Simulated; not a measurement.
# NiO2: from the listed structure to its properties, part 3 of 4

This session takes NiO2 and sets out to find the equilibrium cell, see whether it has a gap, which orbitals make up the states near it and how charge is shared and locate the band edges and the effective masses.

DFT PBE+D3(BJ), scalar-relativistic, plane waves, PAW. The steps go on from the part before.

**4. Relaxation repeated from the new cell**

Contents of input.yaml:

```yaml
crystal:
  lattice:
    - [1.4053195902, 0.8113616437, 4.8145694072]
    - [-1.4053195902, 0.8113616437, 4.8145694072]
    - [0.0, -1.6227232874, 4.8145694072]
  atoms:
    - { symbol: Ni, position: [0.0, 0.0, 0.0] }
    - { symbol: O, position: [0.601299029, 0.601299029, 0.601299029] }
    - { symbol: O, position: [0.398700971, 0.398700971, 0.398700971] }
basis:
  ecutwfc: 420
kpoints:
  mp_grid: { grid: [12, 12, 12] }
hamiltonian:
  xc: pbe
  dispersion: d3bj
scf:
  occupations: { method: gaussian, width: 0.02 }
output:
  forces: true
  stress: true
  eigenvalues: true
  write_density: true
  write_potential: true
  elf: true
  volumetric_format: npy
relax:
  adjacent_minimum: "off"
  f_tol: 0.005
  max_steps: 80
  cell: { stress_tol: 0.05 }
```

On the command line:

```sh
$ dft run input.yaml --threads 1 --pin off --max-ram 2560MiB --backend cpu --events-out ev --progress --plain --runs-dir out
```

Output:

```text
Warning: RAYON_NUM_THREADS=1 ignored (pool sized by the plan → 1); use --threads N
basis.fft_grid_basis auto: the FFT boxes are laid along the combinations [[1, -1, 0], [0, 1, 0], [0, -1, 1]] of the cell's own vectors, 2.811, 5.081 and 2.811 Å long. The dense box has 20×36×20 points. Along the cell's own vectors, as sized, it would have 36×36×36, 3.24 times as many. Of the 12 symmetry operations that the crystal satisfies within crystal.symmetry.tolerance (time reversal apart; of a slab, those that keep its plane) the dense box along the cell's own vectors carries 12, and the one as laid loses 8 of those. basis.fft_grid_basis: typed keeps the cell's own vectors: state it where this run's energies or levels are differenced outside the engine with another run's, or held beside a run that keeps those vectors. Those combinations have planes normal to reciprocal vector 3, as the cell's own vectors have. Each planar average written beside output.write_density, output.write_potential has a row for each plane of the box: 20. The volumetric files lie along those combinations, not along the cell's own vectors: a cube or XSF file states them, and fields.json those of NumPy files.
[... 9 set-up lines as earlier in the session ...]
Crystal: 3 atoms, lattice volume = 32.938 Å³
Basis set: ecut = 420 eV, 665 PW (Γ), FFT grids on a1−a2, a2, −a2+a3, exchange–correlation on 40×72×40 points (8 copies of the dense FFT grid, shifted against one another)
Bands: 19, of which v1, the nominal top of the filled ones, is band 15 counted from 1 (14 counted from 0)
[... 1 set-up line as earlier in the session ...]
Space group: R-3m (ITA 166), of the structure as read, at distance tolerance 3.2e-5 Å
k-points: 189 of 1728
[... 8 set-up lines as earlier in the session ...]
SCF iter   1: F=—  HF=-6972.182672 eV  |F-HF|=—  |Δ(HF+E_count)|=         —  Δρ=1.10e-2  dr2=2.43e-2  ethr=1.77e-3  ⟨swp⟩=6.0  Hψ=16263  notcnv=0
preconditioner: auto → none  [insulator: Δε(μ)=1.034 eV  Ē_g=12.591 eV  σ=0.020 eV  W_gap=1.00  n_scr=10 (ndim 8)  ℏωp=30.3 eV  f_vac=0.233  D(μ)=0.00/eV (n_scr^D=0)  ε∞_Penn≈6.8]
SCF iter   2: F=—  HF=-6972.203873 eV  |F-HF|=—  |Δ(HF+E_count)|=   2.12e-2  Δρ=3.06e-2  dr2=2.38e-1  ethr=8.09e-5  ⟨swp⟩=3.3  Hψ=8397  notcnv=0
SCF iter   3: F=—  HF=-6972.180065 eV  |F-HF|=—  |Δ(HF+E_count)|=   2.38e-2  Δρ=6.96e-3  dr2=1.05e-2  ethr=8.09e-5  ⟨swp⟩=3.7  Hψ=7671  notcnv=0
SCF iter   4: F=—  HF=-6972.179106 eV  |F-HF|=—  |Δ(HF+E_count)|=   9.59e-4  Δρ=1.33e-3  dr2=2.22e-4  ethr=3.50e-5  ⟨swp⟩=2.0  Hψ=5352  notcnv=0
SCF iter   5: F=—  HF=-6972.179134 eV  |F-HF|=—  |Δ(HF+E_count)|=   2.84e-5  Δρ=1.62e-4  dr2=2.64e-6  ethr=7.40e-7  ⟨swp⟩=2.2  Hψ=4461  notcnv=0
SCF iter   6: F=—  HF=-6972.179083 eV  |F-HF|=—  |Δ(HF+E_count)|=   5.10e-5  Δρ=3.28e-5  dr2=2.26e-7  ethr=8.80e-9  ⟨swp⟩=2.2  Hψ=6556  notcnv=0
SCF iter   7: F=-6972.179083 eV  HF=-6972.179083 eV  |F-HF|=2.87e-9  |Δ(HF+E_count)|=   4.26e-8  Δρ=8.81e-6  dr2=1.19e-8  ethr=3.33e-10  ⟨swp⟩=9.9  Hψ=26043  notcnv=0
SCF 1 converged in 7 iterations: F = -6972.179083 eV  dr2 = 1.19e-8
relax step   1: F+E_penalty+E_count = -6972.17908342 eV  Δ(F+E_penalty+E_count) = +0.000e0 eV  max|allowed force component| = 1.844e-3 eV/Å  Δτ_max = 0.0000 Å  P = -0.017 GPa  Ω = 32.938 Å³  (7 SCF iters, dr2 threshold 1.00e-7 eV, accepted)
[... 1 set-up line as earlier in the session ...]
Initial wavefunctions: pseudopotential atomic-orbital guess (no wavefunctions were taken with the density)
iter 1 solved again at ethr=9.53e-8 eV; its pass at ethr=3.10e-3 eV (dr2=2.86e-5 eV) is discarded
SCF iter   1: F=—  HF=-6972.179134 eV  |F-HF|=—  |Δ(HF+E_count)|=         —  Δρ=8.07e-6  dr2=9.29e-9  ethr=9.53e-8  ⟨swp⟩=4.2  Hψ=27998  notcnv=0
eigensolver tolerance schedule: the retry pair's looser diagonalisation over-reported the residual by 3078.50 of it (diagonalisation noise at 0.10 of the residual, at the tolerance the schedule requests for it); recorded, not acted on — ethr = c·dr2/N_el stays at c = 1.0e-1
preconditioner: auto → none  [insulator: Δε(μ)=0.996 eV  Ē_g=12.609 eV  σ=0.020 eV  W_gap=1.00  n_scr=10 (ndim 8)  ℏωp=30.3 eV  f_vac=0.233  D(μ)=0.00/eV (n_scr^D=0)  ε∞_Penn≈6.8]
SCF iter   2: F=—  HF=-6972.179083 eV  |F-HF|=—  |Δ(HF+E_count)|=   5.09e-5  Δρ=1.62e-5  dr2=6.47e-8  ethr=3.10e-11  ⟨swp⟩=3.1  Hψ=8656  notcnv=0
SCF iter   3: F=—  HF=-6972.179083 eV  |F-HF|=—  |Δ(HF+E_count)|=   3.79e-9  Δρ=6.95e-6  dr2=9.57e-9  ethr=3.10e-11  ⟨swp⟩=2.9  Hψ=6391  notcnv=0
SCF iter   4: F=—  HF=-6972.179083 eV  |F-HF|=—  |Δ(HF+E_count)|=   4.98e-9  Δρ=1.61e-6  dr2=3.14e-10  ethr=3.10e-11  ⟨swp⟩=1.9  Hψ=4223  notcnv=0
SCF iter   5: F=-6972.179083 eV  HF=-6972.179083 eV  |F-HF|=4.91e-11  |Δ(HF+E_count)|=   1.11e-9  Δρ=2.79e-7  dr2=7.21e-12  ethr=1.00e-12  ⟨swp⟩=5.1  Hψ=19945  notcnv=0
SCF 2 converged in 5 iterations: F = -6972.179083 eV  dr2 = 7.21e-12
relax step   2: F+E_penalty+E_count = -6972.17908343 eV  Δ(F+E_penalty+E_count) = -7.388e-9 eV  max|allowed force component| = 1.776e-3 eV/Å  Δτ_max = 0.0000 Å  P = -0.018 GPa  Ω = 32.938 Å³  stress off target by 4.52e-2 GPa  SCF on the basis re-selected at this cell (its energy is not comparable with the rows above)  (5 SCF iters)
basis re-selected at this cell: Δ(F+E_penalty+E_count) = -7.388e-9 eV, ΔP = -0.001 GPa vs the last step (what re-selecting the basis moved, of the pressure what is left beyond the Pulay correction that the steps carried, after the strain that the cell walked since its last selection, with what the two solves' SCF thresholds leave and, on support functions, any second-order correction that the steps lacked; it is no measure of the basis error at this ecutwfc). This SCF's stress stands 4.52e-2 GPa from its target on what of the cell is left free (relax.cell.stress_tol is 5.00e-2 GPa) and its largest allowed force component is 1.78e-3 eV/Å (relax.f_tol is 5.00e-3 eV/Å): within both
SCF converged after 5 iterations
Free energy (F): -6972.179083 eV
Harris-Foulkes:  -6972.179083 eV  (|F-HF|=4.91e-11)
Internal energy: -6972.179083 eV  (E = F + TS)
E sigma→0 (E₀):  -6972.179083 eV
Fermi energy:    7.068095 eV
--- Per-component energies (eV) ---
  E_band       = -524.218690
  E_kinetic    = 623.433374
  E_local      = -6373.921412  (includes V_loc(G=0)·N_el)
  E_nonlocal   = 722.122009
  E_hartree    = 2687.754894
  E_xc         = -230.986426
  E_vxc        = -295.821346  (∫ρ·V_xc dr)
  E_paw        = -1934.171617  (= ΣΔE_a)
  E_vpaw       = -575.545926  (= ΣTr[D̂ρ^β])
  E_aug_tail   = 0.004858  (compensation charges beyond the density's cutoff)
  E_ewald      = -2465.977243
  E_disp       = -0.437519  (pairwise vdW)
  E_smearing   = -0.000000  (= −TS)
  E_closure    = -0.000000  (closes the sum)
  Σ components = -6972.179083   (vs F -6972.179083, Δ=0.00e0)
--- Forces (eV/Å), atoms counted from 1 ---
  atom   1  Ni     0.00000000     0.00000000     0.00000000
  atom   2  O      0.00000000     0.00000000    -0.00177622
  atom   3  O      0.00000000    -0.00000000     0.00177622
  max |Σ_I F_I| component: 2.17e-19 eV/Å
--- Stress (GPa, compression-positive) ---
       -0.003863       0.000000       0.000000
        0.000000      -0.003863      -0.000000
        0.000000      -0.000000      -0.045212
  P = ⅓ Tr σ = -0.0176 GPa (-0.176 kbar)
--- Band table (eV; the first three rows and the last of 189) ---
  k-point 0: bands = ["-97.6184", "-58.0519", "-58.0519", "-57.7727", "-12.9761", "-10.5803", "0.8995", "1.1412", "1.1412", "4.4705", "4.4705", "5.4628", "5.4628", "5.7700", "6.1677", "8.8306", "8.8306", "14.0588", "17.7997"]
  k-point 1: bands = ["-97.6181", "-58.0551", "-58.0526", "-57.7722", "-12.8862", "-10.5868", "1.0010", "1.1029", "1.1980", "4.1765", "4.2730", "5.3150", "5.6042", "5.8846", "6.2367", "8.6139", "8.7764", "14.3849", "18.1347"]
  k-point 2: bands = ["-97.6173", "-58.0639", "-58.0548", "-57.7710", "-12.6298", "-10.6083", "1.0271", "1.2847", "1.3537", "3.3827", "3.9195", "5.1633", "5.7757", "6.0724", "6.2639", "8.1341", "8.6623", "15.2139", "18.9626"]
  k-point 188: bands = ["-97.6183", "-58.0519", "-58.0519", "-57.7727", "-12.8986", "-10.7203", "1.1294", "1.1294", "1.4815", "4.4710", "4.4710", "4.6654", "5.5123", "5.5123", "6.4816", "8.7909", "8.7909", "16.0671", "16.1651"]
--- Relaxed structure (1 steps of the walk, 1 accepted, 1 SCFs on fresh bases) ---
  F+E_penalty+E_count = -6972.17908343 eV   max|allowed force component| = 1.776e-3 eV/Å   (the final SCF, on the basis selected at the relaxed cell)
  cell:  # Å, volume = 32.9381 Å³
    - [1.4053195902004982, 0.8113616436997125, 4.8145694072]
    - [-1.4053195902004982, 0.8113616436997125, 4.8145694072]
    - [0.0, -1.6227232873994244, 4.8145694072]
  atoms:
    - { symbol: Ni, position: [0.0, 0.0, 0.0] }
    - { symbol: O, position: [0.6012990289999999, 0.6012990289999999, 0.6012990290000001] }
    - { symbol: O, position: [0.3987009709999999, 0.3987009709999999, 0.39870097099999996] }
```

It took 40 s on 1 thread of Intel Xeon at 2.50GHz (Skylake/Cascade Lake), shared host; peak memory 0.42 GiB.

The steps of the relaxation:

| step | energy from step 1 (eV/cell) | largest force component (eV/Å) | pressure (GPa) | volume (Å³) |
| --- | --- | --- | --- | --- |
| 1 | 0.0000 | 0.0018 | -0.02 | 32.94 |
| 2 | 0.0000 | 0.0018 | -0.02 | 32.94 |

Step 1 is the start. Step 2 repeats the geometry before it on a plane-wave basis chosen anew for that cell, so its energy need not be comparable with the rows above.

Lengths and angles in the start's conventional setting:

|  | before | after | change |
| --- | --- | --- | --- |
| a (Å) | 2.811 | 2.811 | 0.0 % |
| b (Å) | 2.811 | 2.811 | 0.0 % |
| c (Å) | 14.444 | 14.444 | 0.0 % |
| volume (Å³/atom) | 10.98 | 10.98 | 0.0 % |
| shortest distance (Å) | 1.877 | 1.877 | 0.0 % |
| space group (0.01 Å) | R-3m | R-3m | same |

The run keeps the 12 symmetry operations of the start, so it could not have lowered the symmetry.

Axes a, b and c in the maps are those of this run's conventional cell (a, b, c = 2.811, 2.811, 14.444 Å).

Density in a lattice plane of the grid's cell (edges 2.81 and 14.44 Å, at 0.000 of the third edge), which holds Ni and O.

Ten even steps from '0' (0.01 e/Å³) to '9' (60.22 e/Å³):
```
000000
000000
000000
000000
000000
000000
000000
100000
000000
000000
000000
100000
000000
000000
000000
000000
000000
000000
000000
910001
```
Columns run along the first of these edges and rows up along the second, over one cell in 6 and 20 even steps from the bottom left corner. Atoms in the plane (fractional): Ni at (0.00, 0.00), O at (1.00, 0.60), O at (0.00, 0.40).

ELF in the same plane.

Ten even steps from '0' (0.00) to '9' (0.86):
```
314641
004740
000000
001210
005750
002320
761216
385058
983038
000000
983038
385058
761216
002320
005750
001210
000000
004740
314641
841114
```
Columns run along the first of these edges and rows up along the second, over one cell in 6 and 20 even steps from the bottom left corner. Atoms in the plane (fractional): Ni at (0.00, 0.00), O at (1.00, 0.60), O at (0.00, 0.40).

Both are smooth fields of the valence electrons: close to the nuclei they are not physical.

Maxima of ELF outside the ion cores: 0.89 beside O, off the lines to its neighbours, 0.6 Å from O; 0.84 on the O–Ni line, 0.6 Å from O; 0.83 in the shell around O, 0.6 Å from O.

**5. Electronic structure at the relaxed geometry**

Contents of input.yaml:

```yaml
crystal:
  lattice:
    - [1.4053195902, 0.8113616437, 4.8145694072]
    - [-1.4053195902, 0.8113616437, 4.8145694072]
    - [0.0, -1.6227232874, 4.8145694072]
  atoms:
    - { symbol: Ni, position: [0.0, 0.0, 0.0] }
    - { symbol: O, position: [0.601299029, 0.601299029, 0.601299029] }
    - { symbol: O, position: [0.398700971, 0.398700971, 0.398700971] }
basis:
  ecutwfc: 420
kpoints:
  mp_grid: { grid: [12, 12, 12] }
  band_path:
    path:
      - [[0.0, 0.0, 0.0], [0.5, 0.5, 0.5], [0.81440019, 0.18559981, 0.5]]
      - [[0.5, -0.18559981, 0.18559981], [0.5, 0.0, 0.0], [0.0, 0.0, 0.0], [0.34279991, -0.34279991, 0.0]]
      - [[0.65720009, 0.0, 0.34279991], [0.5, 0.0, 0.5], [0.0, 0.0, 0.0]]
    npoints: 14
hamiltonian:
  xc: pbe
  dispersion: d3bj
scf:
  occupations: { method: gaussian, width: 0.02 }
  n_extra_bands: 7
output:
  forces: true
  stress: true
  eigenvalues: true
  populations: true
  dos: { projected: true, de: 0.02, nscf_kmesh: { grid: [18, 18, 18] } }
  bader: true
```

On the command line:

```sh
$ dft run input.yaml --threads 1 --pin off --max-ram 2560MiB --backend cpu --events-out ev --progress --plain --runs-dir out
```

Output:

```text
Warning: RAYON_NUM_THREADS=1 ignored (pool sized by the plan → 1); use --threads N
basis.fft_grid_basis auto: the FFT boxes are laid along the combinations [[1, 0, -1], [0, 1, -1], [0, 0, 1]] of the cell's own vectors, 2.811, 2.811 and 5.081 Å long. The dense box has 20×20×36 points. Along the cell's own vectors, as sized, it would have 36×36×36, 3.24 times as many. Of the 12 symmetry operations that the crystal satisfies within crystal.symmetry.tolerance (time reversal apart; of a slab, those that keep its plane) the dense box along the cell's own vectors carries 12, and the one as laid loses 8 of those. basis.fft_grid_basis: typed keeps the cell's own vectors: state it where this run's energies or levels are differenced outside the engine with another run's, or held beside a run that keeps those vectors.
scf.n_extra_bands = 7 over 15 filled bands (N_el = 30.0): the run solves 22 bands
[... 9 set-up lines as earlier in the session ...]
Crystal: 3 atoms, lattice volume = 32.938 Å³
Basis set: ecut = 420 eV, 665 PW (Γ), FFT grids on a1−a3, a2−a3, a3, exchange–correlation on 40×40×72 points (8 copies of the dense FFT grid, shifted against one another)
Bands: 22, of which v1, the nominal top of the filled ones, is band 15 counted from 1 (14 counted from 0)
[... 2 set-up lines as earlier in the session ...]
k-points: 189 of 1728
[... 8 set-up lines as earlier in the session ...]
SCF iter   1: F=—  HF=-6972.182522 eV  |F-HF|=—  |Δ(HF+E_count)|=         —  Δρ=1.10e-2  dr2=2.43e-2  ethr=1.77e-3  ⟨swp⟩=5.7  Hψ=18431  notcnv=0
preconditioner: auto → none  [insulator: Δε(μ)=1.034 eV  Ē_g=16.607 eV  σ=0.020 eV  W_gap=1.00  n_scr=10 (ndim 8)  ℏωp=30.3 eV  f_vac=0.233  D(μ)=0.00/eV (n_scr^D=0)  ε∞_Penn≈4.3]
SCF iter   2: F=—  HF=-6972.203877 eV  |F-HF|=—  |Δ(HF+E_count)|=   2.14e-2  Δρ=3.06e-2  dr2=2.38e-1  ethr=8.09e-5  ⟨swp⟩=3.5  Hψ=9197  notcnv=0  defer=427
SCF iter   3: F=—  HF=-6972.180059 eV  |F-HF|=—  |Δ(HF+E_count)|=   2.38e-2  Δρ=6.95e-3  dr2=1.05e-2  ethr=8.09e-5  ⟨swp⟩=3.4  Hψ=7606  notcnv=0  defer=427
SCF iter   4: F=—  HF=-6972.179106 eV  |F-HF|=—  |Δ(HF+E_count)|=   9.53e-4  Δρ=1.33e-3  dr2=2.22e-4  ethr=3.49e-5  ⟨swp⟩=2.0  Hψ=5917  notcnv=0  defer=427
SCF iter   5: F=—  HF=-6972.179136 eV  |F-HF|=—  |Δ(HF+E_count)|=   2.95e-5  Δρ=1.67e-4  dr2=2.96e-6  ethr=7.39e-7  ⟨swp⟩=2.0  Hψ=4662  notcnv=0  defer=427
SCF iter   6: F=—  HF=-6972.179083 eV  |F-HF|=—  |Δ(HF+E_count)|=   5.22e-5  Δρ=3.33e-5  dr2=2.27e-7  ethr=9.87e-9  ⟨swp⟩=2.2  Hψ=6612  notcnv=0  defer=427
SCF iter   7: F=-6972.179083 eV  HF=-6972.179083 eV  |F-HF|=2.87e-9  |Δ(HF+E_count)|=   4.65e-8  Δρ=8.88e-6  dr2=1.19e-8  ethr=3.33e-10  ⟨swp⟩=8.8  Hψ=18803  notcnv=0
SCF 1 converged in 7 iterations: F = -6972.179083 eV  dr2 = 1.19e-8
NSCF: frozen V_eff on 101 k-points
NSCF: frozen V_eff on 580 k-points
SCF converged after 7 iterations
Free energy (F): -6972.179083 eV
Harris-Foulkes:  -6972.179083 eV  (|F-HF|=2.87e-9)
Internal energy: -6972.179083 eV  (E = F + TS)
E sigma→0 (E₀):  -6972.179083 eV
Fermi energy:    7.068076 eV
--- Per-component energies (eV) ---
  E_band       = -524.219268
  E_kinetic    = 623.432885
  E_local      = -6373.927716  (includes V_loc(G=0)·N_el)
  E_nonlocal   = 722.123537
  E_hartree    = 2687.760519
  E_xc         = -230.986215
  E_vxc        = -295.821073  (∫ρ·V_xc dr)
  E_paw        = -1934.172189  (= ΣΔE_a)
  E_vpaw       = -575.545766  (= ΣTr[D̂ρ^β])
  E_aug_tail   = 0.004858  (compensation charges beyond the density's cutoff)
  E_ewald      = -2465.977243
  E_disp       = -0.437519  (pairwise vdW)
  E_smearing   = -0.000000  (= −TS)
  E_closure    = 0.000000  (closes the sum)
  Σ components = -6972.179083   (vs F -6972.179083, Δ=0.00e0)
--- Forces (eV/Å), atoms counted from 1 ---
  atom   1  Ni     0.00000000     0.00000000     0.00000000
  atom   2  O      0.00000000     0.00000000    -0.00184333
  atom   3  O      0.00000000     0.00000000     0.00184333
  max |Σ_I F_I| component: 2.63e-31 eV/Å
--- Stress (GPa, compression-positive) ---
       -0.003062       0.000000       0.000000
        0.000000      -0.003062      -0.000000
        0.000000      -0.000000      -0.044273
  P = ⅓ Tr σ = -0.0168 GPa (-0.168 kbar)
--- Band table (eV; the first three rows and the last of 189) ---
  k-point 0: bands = ["-97.6184", "-58.0519", "-58.0519", "-57.7727", "-12.9761", "-10.5803", "0.8995", "1.1412", "1.1412", "4.4705", "4.4705", "5.4628", "5.4628", "5.7700", "6.1676", "8.8306", "8.8306", "14.0588", "17.7996", "20.6924", "26.4222", "26.4222"]
  k-point 1: bands = ["-97.6181", "-58.0551", "-58.0527", "-57.7723", "-12.8862", "-10.5868", "1.0010", "1.1029", "1.1980", "4.1764", "4.2730", "5.3150", "5.6042", "5.8846", "6.2367", "8.6139", "8.7764", "14.3848", "18.1346", "20.7195", "25.7065", "26.6040"]
  k-point 2: bands = ["-97.6173", "-58.0639", "-58.0548", "-57.7710", "-12.6298", "-10.6083", "1.0270", "1.2847", "1.3536", "3.3827", "3.9195", "5.1632", "5.7757", "6.0724", "6.2639", "8.1340", "8.6622", "15.2138", "18.9626", "20.8076", "24.2984", "25.9924"]
  k-point 188: bands = ["-97.6184", "-58.0519", "-58.0519", "-57.7727", "-12.8986", "-10.7203", "1.1294", "1.1294", "1.4815", "4.4710", "4.4710", "4.6654", "5.5123", "5.5123", "6.4816", "8.7909", "8.7909", "16.0671", "16.1651", "20.0354", "26.1478", "26.1478"]
--- Löwdin populations: 3 sites ---
  site symbol       q [e]
     0     Ni     16.7373
     1      O      6.5733
     2      O      6.5733
  spilling = 0.003874 (of n_electrons = 30.000000)
--- Bader charges: 3 sites ---
  site symbol  charge [e]  shift [e]
     0     Ni      1.4325     0.0168
     1      O     -0.7163     0.0084
     2      O     -0.7162     0.0084
  estimated error of the sums over rays = 3.4e-4 e
```

Wall time 2.1 min (1 thread of Intel Xeon at 2.50GHz (Skylake/Cascade Lake), shared host); peak memory 0.51 GiB.

Per atom:

```
atom  Löwdin electrons  Bader charge (e)  Bader volume (Å³)
 Ni1             16.74             +1.43                7.2
  O2              6.57             -0.72               12.9
  O3              6.57             -0.72               12.9
```

From bands.tsv, the levels nearest the gap at the path's corners, in eV from the valence-band top:

```
point  band 12  band 13  band 14  band 15  band 16  band 17  band 18
    Γ    -1.11    -1.11    -0.81    -0.41     2.25     2.25     7.48
    T    -1.91    -1.06    -1.06    -0.09     2.22     2.22     9.49
   H2    -2.77    -1.78    -0.79    -0.79     1.44     1.55    13.60
   H0    -2.77    -1.78    -0.79    -0.79     1.44     1.55    13.60
    L    -2.04    -1.74    -1.63    -1.04     1.75     2.10    11.91
    Γ    -1.11    -1.11    -0.81    -0.41     2.25     2.25     7.48
   S0    -2.79    -1.79    -0.83    -0.74     1.42     1.56    13.81
   S2    -2.79    -1.79    -0.83    -0.74     1.42     1.56    13.81
    F    -1.74    -1.66    -1.58    -1.08     1.44     2.16    12.51
    Γ    -1.11    -1.11    -0.81    -0.41     2.25     2.25     7.48
```

Highest filled and lowest empty level along the path:

```
distance (1/Å)  highest filled (eV)  lowest empty (eV)
          0.00                -0.41               2.25
          0.19                -0.28               2.25
          0.37                -0.16               2.23
          0.56                -0.10               2.22
          0.85                -0.03               2.01
          1.25                -0.19               1.24
          1.66                -0.52               1.41
          2.06                -0.79               1.44
          2.24                -0.63               1.42
          2.47                -0.64               1.61
          2.71                -0.90               1.73
          2.98                -1.02               1.73
          3.36                -0.68               1.41
          3.73                -0.32               1.50
          4.10                -0.39               2.21
          4.53                -0.33               1.82
          4.96                -0.25               1.44
          5.40                -0.45               1.41
          5.73                -0.74               1.42
          5.93                -0.74               1.44
          6.13                -0.84               1.45
          6.33                -1.04               1.44
          6.63                -0.90               1.36
          7.02                -0.31               1.03
          7.41                -0.23               1.65
          7.79                -0.41               2.25
```

States per cell in windows of 1 eV, from dos.tsv and pdos.tsv (zero at the valence-band top):

| from | to | total | Ni 3d | O 2p |
| --- | --- | --- | --- | --- |
| -6 | -5 | 3.30 | 1.33 | 1.86 |
| -5 | -4 | 2.21 | 0.71 | 1.36 |
| -4 | -3 | 3.11 | 1.28 | 1.71 |
| -3 | -2 | 1.39 | 0.58 | 0.79 |
| -2 | -1 | 4.16 | 2.50 | 1.56 |
| -1 | 0 | 3.20 | 1.52 | 1.62 |
| 0 | 1 | 0.04 | 0.02 | 0.02 |
| 1 | 2 | 3.31 | 1.43 | 1.79 |
| 2 | 3 | 0.68 | 0.27 | 0.40 |
| 3 | 4 | 0.00 | 0.00 | 0.00 |
| 4 | 5 | 0.00 | 0.00 | 0.00 |
| 5 | 6 | 0.00 | 0.00 | 0.00 |
| 6 | 7 | 0.00 | 0.00 | 0.00 |

Below -6 eV lie 13 or so more states.

[end of part 3 of 4]
